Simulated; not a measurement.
# RbSiPb: what a guessed cell relaxes into, part 3 of 3

Where does this trial cell of RbSiPb go when cell and atoms are let free?

DFT PBE, scalar-relativistic, plane waves, PAW.

## (4) Final relaxation

The end of the coarse run is made exact in the group found at a tolerance of 0.06 Å and reduced to its primitive cell.

Input file input.yaml:

```yaml
crystal:
  lattice:
    - [4.7974722948, 0.0, 0.0]
    - [-2.3987361474, 4.1547328812, 0.0]
    - [0.0, 0.0, 5.7320731917]
  atoms:
    - { symbol: Rb, position: [0.0, 0.0, 0.0] }
    - { symbol: Si, position: [0.3333333333, 0.6666666667, 0.5] }
    - { symbol: Pb, position: [0.6666666667, 0.3333333333, 0.5] }
basis:
  ecutwfc: 420
kpoints:
  mp_grid: { grid: [12, 12, 8] }
hamiltonian:
  xc: pbe
scf:
  occupations: { method: gaussian, width: 0.1 }
output:
  forces: true
  stress: true
  eigenvalues: true
  write_density: true
  write_potential: true
  elf: true
  volumetric_format: npy
relax:
  adjacent_minimum: "off"
  f_tol: 0.01
  max_steps: 80
  cell: { stress_tol: 0.05 }
```

On the command line:

```sh
dft run input.yaml --threads 1 --pin off --max-ram 2560MiB --backend cpu --events-out ev --progress --plain --runs-dir out
```

What it wrote, shortened:

```text
Warning: RAYON_NUM_THREADS=1 ignored (pool sized by the plan → 1); use --threads N
[...]
Pseudopotentials: kind: paw
Pseudopotential: Rb, paw, valence charge 9, recommended cutoff 420 eV (normal), Rb.paw
Pseudopotential: Si, paw, valence charge 4, recommended cutoff 420 eV (normal), Si.paw
Pseudopotential: Pb, paw, valence charge 14, recommended cutoff 420 eV (normal), Pb.paw
Functional definition: PBE
[...]
Crystal: 3 atoms, lattice volume = 114.253 Å³
[...]
  F+E_penalty+E_count = -15808.93134672 eV   max|allowed force component| = 1.234e-16 eV/Å   (the final SCF, on the basis selected at the relaxed cell)
  cell:  # Å, volume = 113.8570 Å³
    - [4.779424711315495, 0.0, 0.0]
    - [-2.3897123556577475, 4.139103215474325, 0.0]
    - [0.0, 0.0, 5.755429945360767]
  atoms:
    - { symbol: Rb, position: [-2.211044994373939e-34, -3.708406772605141e-34, 0.0] }
    - { symbol: Si, position: [0.3333333333333333, 0.6666666666666666, 0.4999999999999999] }
    - { symbol: Pb, position: [0.6666666666666666, 0.3333333333333333, 0.4999999999999999] }
```

It took 89 s on 1 thread of AMD EPYC 7R13 (Zen 3), shared host; peak memory 0.54 GiB.

The steps of the relaxation:

```csv
step,energy from step 1 (eV/cell),largest force component (eV/Å),pressure (GPa),volume (Å³)
1,0.0000,0.0000,-0.11,114.25
2,-0.0006,0.0000,-0.02,113.96
3,-0.0007,0.0000,0.02,113.86
4,-0.0007,0.0000,0.02,113.86
```

Step 1 is the start. Step 4 repeats the geometry before it on a plane-wave basis chosen anew for that cell, so its energy need not be comparable with the rows above.

|  | before | after | change |
| --- | --- | --- | --- |
| a (Å) | 4.797 | 4.779 | -0.4 % |
| b (Å) | 4.797 | 4.779 | -0.4 % |
| c (Å) | 5.732 | 5.755 | +0.4 % |
| volume (Å³/atom) | 38.08 | 37.95 | -0.3 % |
| shortest distance (Å) | 2.770 | 2.759 | -0.4 % |
| space group (0.01 Å) | P-6m2 | P-6m2 | same |

Forces and stress were held to the start's 12 operations: a distortion of lower symmetry was not tested.

Density in a lattice plane of the grid's cell (edges 4.78 and 4.78 Å, at 0.500 of the third edge), which holds Si and Pb.

Values in e/Å³, 12 rows by 12 columns:
```
 0.02  0.03  0.06  0.13  0.25  0.36  0.36  0.25  0.13  0.06  0.03  0.02
 0.04  0.06  0.13  0.26  0.38  0.41  0.38  0.26  0.13  0.06  0.04  0.03
 0.08  0.13  0.26  0.35  0.21  0.21  0.35  0.26  0.13  0.08  0.07  0.07
 0.17  0.25  0.38  0.21  0.05  0.21  0.38  0.25  0.17  0.16  0.17  0.16
 0.28  0.36  0.41  0.21  0.21  0.41  0.36  0.28  0.36  0.53  0.53  0.36
 0.34  0.36  0.38  0.35  0.38  0.36  0.34  0.58  1.49  2.30  1.49  0.58
 0.28  0.25  0.26  0.26  0.25  0.28  0.58  2.28  5.82  5.82  2.28  0.58
 0.17  0.13  0.13  0.13  0.17  0.36  1.49  5.82 10.03  5.82  1.49  0.36
 0.08  0.06  0.06  0.08  0.16  0.53  2.30  5.82  5.82  2.30  0.53  0.16
 0.04  0.03  0.04  0.07  0.17  0.53  1.49  2.28  1.49  0.53  0.17  0.07
 0.02  0.02  0.03  0.07  0.16  0.36  0.58  0.58  0.36  0.16  0.07  0.03
 0.02  0.02  0.04  0.08  0.17  0.28  0.34  0.28  0.17  0.08  0.04  0.02
```
Columns run along the first of these edges and rows up along the second, over one cell in 12 and 12 even steps from the bottom left corner. Atoms in the plane (fractional): Si at (0.33, 0.67), Pb at (0.67, 0.33).

ELF in the same plane.

Values, 12 rows by 12 columns:
```
0.05 0.09 0.22 0.45 0.66 0.78 0.77 0.66 0.45 0.22 0.09 0.05
0.11 0.22 0.48 0.69 0.73 0.74 0.73 0.69 0.48 0.22 0.11 0.09
0.24 0.45 0.69 0.58 0.42 0.42 0.58 0.69 0.45 0.24 0.20 0.20
0.38 0.66 0.73 0.42 0.65 0.42 0.73 0.66 0.38 0.32 0.34 0.32
0.47 0.78 0.74 0.42 0.42 0.73 0.77 0.47 0.34 0.39 0.39 0.34
0.49 0.77 0.73 0.58 0.73 0.77 0.49 0.34 0.37 0.31 0.37 0.34
0.47 0.66 0.69 0.69 0.66 0.47 0.34 0.29 0.04 0.04 0.29 0.34
0.38 0.45 0.48 0.45 0.38 0.34 0.37 0.04 0.00 0.04 0.37 0.34
0.24 0.22 0.22 0.24 0.32 0.39 0.31 0.04 0.04 0.31 0.39 0.32
0.11 0.09 0.11 0.20 0.34 0.39 0.37 0.29 0.37 0.39 0.34 0.20
0.05 0.05 0.09 0.20 0.32 0.34 0.34 0.34 0.34 0.32 0.20 0.09
0.04 0.05 0.11 0.24 0.38 0.47 0.49 0.47 0.38 0.24 0.11 0.05
```
Columns run along the first of these edges and rows up along the second, over one cell in 12 and 12 even steps from the bottom left corner. Atoms in the plane (fractional): Si at (0.33, 0.67), Pb at (0.67, 0.33).

Both are smooth fields of the valence electrons: close to the nuclei they are not physical.

The highest ELF values outside the cores: 0.86 beside Si, off the lines to its neighbours, 1.1 Å from Si; 0.82 on the Si–Pb line, 0.9 Å from Si; 0.48 beside Pb, off the lines to its neighbours, 1.7 Å from Pb.

## (5) What came out

This closing draws on all 3 parts. Changes of volume or cell count from the first structure of part 1.

| quantity | value |
| --- | --- |
| symmetry at the end (tolerance 0.05 Å) | space group P-6m2 (No. 187) |
| conventional cell | a = 4.779 Å, b = 4.779 Å, c = 5.755 Å, α = 90.00°, β = 90.00°, γ = 120.00° |
| volume | 37.95 Å³/atom |
| energy over the elements | +0.22 eV/atom |
| gap on the mesh | none (metal) |

**Reading.** The space group P-6m2 (No. 187) is kept, and the volume per atom grows by 23.6 % from the first guess. The formation energy is positive, so the separate elements lie lower. No finished test with a distortion of lower symmetry is shown, so the end may be a saddle point. The runs treat Pb without spin-orbit coupling.
